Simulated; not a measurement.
# Cs2PdI6: one candidate structure, part 2 of 2

Where does Cs2PdI6 go from the start given, structure reported for this formula (Fm-3m, No. 225)?

DFT PBE, scalar-relativistic, plane waves, PAW. The steps go on from the part before.

## (4) Changed: mp_grid.grid [9, 9, 9]

Input file input.yaml:

```yaml
crystal:
  lattice:
    - [0.0, 5.8482989765, 5.8482989765]
    - [5.8482989765, 0.0, 5.8482989765]
    - [5.8482989765, 5.8482989765, 0.0]
  atoms:
    - { symbol: Cs, position: [0.25, 0.25, 0.25] }
    - { symbol: Cs, position: [0.75, 0.75, 0.75] }
    - { symbol: Pd, position: [0.0, 0.0, 0.0] }
    - { symbol: I, position: [0.7669700001, 0.2330299999, 0.2330299999] }
    - { symbol: I, position: [0.2330299999, 0.7669700001, 0.2330299999] }
    - { symbol: I, position: [0.2330299999, 0.7669700001, 0.7669700001] }
    - { symbol: I, position: [0.7669700001, 0.2330299999, 0.7669700001] }
    - { symbol: I, position: [0.2330299999, 0.2330299999, 0.7669700001] }
    - { symbol: I, position: [0.7669700001, 0.7669700001, 0.2330299999] }
basis:
  ecutwfc: 420
kpoints:
  mp_grid: { grid: [9, 9, 9] }
hamiltonian:
  xc: pbe
scf:
  occupations: { method: gaussian, width: 0.1 }
output:
  forces: true
  eigenvalues: true
  stress: true
```

Run with:

```sh
$ dft run input.yaml --threads 1 --pin off --max-ram 2560MiB --backend cpu --events-out ev --progress --plain --runs-dir out
```

Output, cut to the lines that bear on the results:

```text
Warning: RAYON_NUM_THREADS=1 ignored (pool sized by the plan → 1); use --threads N
[...]
Pseudopotentials: kind: paw
Pseudopotential: Cs, paw, valence charge 9, recommended cutoff 420 eV (normal), Cs.paw
Pseudopotential: Pd, paw, valence charge 18, recommended cutoff 420 eV (normal), Pd.paw
Pseudopotential: I, paw, valence charge 17, recommended cutoff 420 eV (normal), I.paw
Functional definition: PBE
[...]
Crystal: 9 atoms, lattice volume = 400.054 Å³
Basis set: ecut = 420 eV, 7799 PW (Γ), exchange–correlation on 120×120×120 points (8 copies of the dense FFT grid, shifted against one another)
Bands: 83, of which v1, the nominal top of the filled ones, is band 69 counted from 1 (68 counted from 0)
Symmetry: 48 space group operations
Space group: Fm-3m (ITA 225), of the structure as read, at distance tolerance 7.4e-5 Å
k-points: 35 of 729
[...]
SCF converged after 8 iterations
Free energy (F): -63399.070835 eV
[...]
E sigma→0 (E₀):  -63399.069785 eV
Entropy (-TS):   -0.002100 eV (-0.233 meV/atom)
Fermi energy:    4.552542 eV
[...]
--- Forces (eV/Å), atoms counted from 1 ---
  atom   1  Cs    -0.00000000    -0.00000000     0.00000000
  atom   2  Cs     0.00000000     0.00000000     0.00000000
  atom   3  Pd    -0.00000000     0.00000000    -0.00000000
  atom   4  I     -0.00059057    -0.00000000    -0.00000000
  atom   5  I      0.00000000    -0.00059057    -0.00000000
  atom   6  I      0.00059057     0.00000000     0.00000000
  atom   7  I     -0.00000000     0.00059057     0.00000000
  atom   8  I      0.00000000    -0.00000000    -0.00059057
[...]
--- Stress (GPa, compression-positive) ---
        0.007470      -0.000000      -0.000000
       -0.000000       0.007470      -0.000000
       -0.000000       0.000000       0.007470
  P = ⅓ Tr σ = 0.0075 GPa (0.075 kbar)
--- Band table (eV; the first three rows and the last of 35) ---
[...]
```

Wall time 54 s (1 thread of Intel Xeon Platinum 8488C (Sapphire Rapids), shared host); peak memory 1.2 GiB.

| run | ending | energy change | pressure (GPa) | gap (eV) | force (eV/Å) | cycles | time |
| --- | --- | --- | --- | --- | --- | --- | --- |
| step 3 | converged | 0 | 0.0 | 0.14 | 0.00 | - | 2.6 min |
| variant | converged | 0.0 meV/atom | 0.0 | 0.17 | 0.00 | 8 | 54 s |

Changing the k-point mesh moves the energy by 0.0 meV/atom, and the gap on the mesh goes from 0.14 to 0.17 eV. Sampling errors of the energy have no fixed sign. A gap read on a mesh depends on which points the mesh holds, and a coarse mesh shifts the density too.

## (5) Second relaxation

Input file input.yaml:

```yaml
crystal:
  lattice:
    - [0.0, 5.8482989765, 5.8482989765]
    - [5.8482989765, 0.0, 5.8482989765]
    - [5.8482989765, 5.8482989765, 0.0]
  atoms:
    - { symbol: Cs, position: [0.25, 0.25, 0.25] }
    - { symbol: Cs, position: [0.75, 0.75, 0.75] }
    - { symbol: Pd, position: [0.0, 0.0, 0.0] }
    - { symbol: I, position: [0.7669700001, 0.2330299999, 0.2330299999] }
    - { symbol: I, position: [0.2330299999, 0.7669700001, 0.2330299999] }
    - { symbol: I, position: [0.2330299999, 0.7669700001, 0.7669700001] }
    - { symbol: I, position: [0.7669700001, 0.2330299999, 0.7669700001] }
    - { symbol: I, position: [0.2330299999, 0.2330299999, 0.7669700001] }
    - { symbol: I, position: [0.7669700001, 0.7669700001, 0.2330299999] }
basis:
  ecutwfc: 420
kpoints:
  mp_grid: { grid: [6, 6, 6] }
hamiltonian:
  xc: pbe
scf:
  occupations: { method: gaussian, width: 0.01 }
output:
  forces: true
  stress: true
  eigenvalues: true
relax:
  adjacent_minimum: "off"
  f_tol: 0.01
  max_steps: 80
  cell: { stress_tol: 0.05 }
```

Run with:

```sh
$ dft run input.yaml --threads 1 --pin off --max-ram 2560MiB --backend cpu --events-out ev --progress --plain --runs-dir out
```

Output, cut to the lines that bear on the results:

```text
Warning: RAYON_NUM_THREADS=1 ignored (pool sized by the plan → 1); use --threads N
[...]
[... 5 set-up lines as earlier in the session ...]
[...]
Crystal: 9 atoms, lattice volume = 400.054 Å³
Basis set: ecut = 420 eV, 7799 PW (Γ), exchange–correlation on 120×120×120 points (8 copies of the dense FFT grid, shifted against one another)
Bands: 83, of which v1, the nominal top of the filled ones, is band 69 counted from 1 (68 counted from 0)
[... 2 set-up lines as earlier in the session ...]
k-points: 16 of 216
[...]
--- Band table (eV; the first three rows and the last of 16) ---
[...]
--- Relaxed structure (1 steps of the walk, 1 accepted, 1 SCFs on fresh bases) ---
  F+E_penalty+E_count = -63399.07035093 eV   max|allowed force component| = 3.470e-3 eV/Å   (the final SCF, on the basis selected at the relaxed cell)
  cell:  # Å, volume = 400.0541 Å³
    - [0.0, 5.8482989765, 5.8482989765]
    - [5.8482989765, 0.0, 5.8482989765]
    - [5.8482989765, 5.8482989765, 0.0]
  atoms:
    - { symbol: Cs, position: [0.25, 0.25, 0.25] }
    - { symbol: Cs, position: [0.75, 0.75, 0.75] }
    - { symbol: Pd, position: [0.0, 0.0, 0.0] }
    - { symbol: I, position: [0.7669700000999999, 0.2330299999, 0.23302999990000006] }
    - { symbol: I, position: [0.2330299999, 0.7669700000999999, 0.23302999990000006] }
    - { symbol: I, position: [0.23302999989999995, 0.7669700001, 0.7669700001000002] }
    - { symbol: I, position: [0.7669700001, 0.23302999989999995, 0.7669700001000002] }
    - { symbol: I, position: [0.2330299999, 0.2330299999, 0.7669700000999999] }
    - { symbol: I, position: [0.7669700001, 0.7669700001, 0.23302999989999995] }
```

Run time: 60 s. Hardware: 1 thread of Intel Xeon Platinum 8488C (Sapphire Rapids), shared host; peak memory 0.94 GiB.

Relaxation path:

| step | E - E(step 1) (eV/cell) | largest force component (eV/Å) | pressure (GPa) | volume (Å³) |
| --- | --- | --- | --- | --- |
| 1 | 0.0000 | 0.0034 | 0.01 | 400.05 |
| 2 | 0.0000 | 0.0035 | 0.01 | 400.05 |

Step 1 is the start. Step 2 repeats the geometry before it on a plane-wave basis chosen anew for that cell, so its energy need not be comparable with the rows above.

Lengths and angles in the start's conventional setting:

|  | before | after | change |
| --- | --- | --- | --- |
| a (Å) | 11.697 | 11.697 | 0.0 % |
| b (Å) | 11.697 | 11.697 | 0.0 % |
| c (Å) | 11.697 | 11.697 | 0.0 % |
| volume (Å³/atom) | 44.45 | 44.45 | 0.0 % |
| shortest distance (Å) | 2.726 | 2.726 | 0.0 % |
| space group (0.01 Å) | Fm-3m | Fm-3m | same |

The run keeps the 48 symmetry operations of the start, so it could not have lowered the symmetry.

## (6) Results

The summary covers parts 1 to 2. Changes of volume or cell count from the first structure of part 1.

Formation energies count from the elements, computed with the same settings in runs not shown here.

```
                          quantity                                                                         value
               cell (conventional)  a = 11.697 Å, b = 11.697 Å, c = 11.697 Å, α = 90.00°, β = 90.00°, γ = 90.00°
                       space group                                                               Fm-3m (No. 225)
                            volume                                                                 44.45 Å³/atom
                   gap on the mesh                                                                       0.14 eV
formation energy from the elements                                                                -0.805 eV/atom
```

The space group stayed Fm-3m, and from the first guess the volume went from 40.42 to 44.45 Å³/atom. With -0.80 eV/atom it lies under the elements, which doesn't yet make it stable against other compounds of them. These runs have no spin-orbit coupling; with I it would split and shift bands.
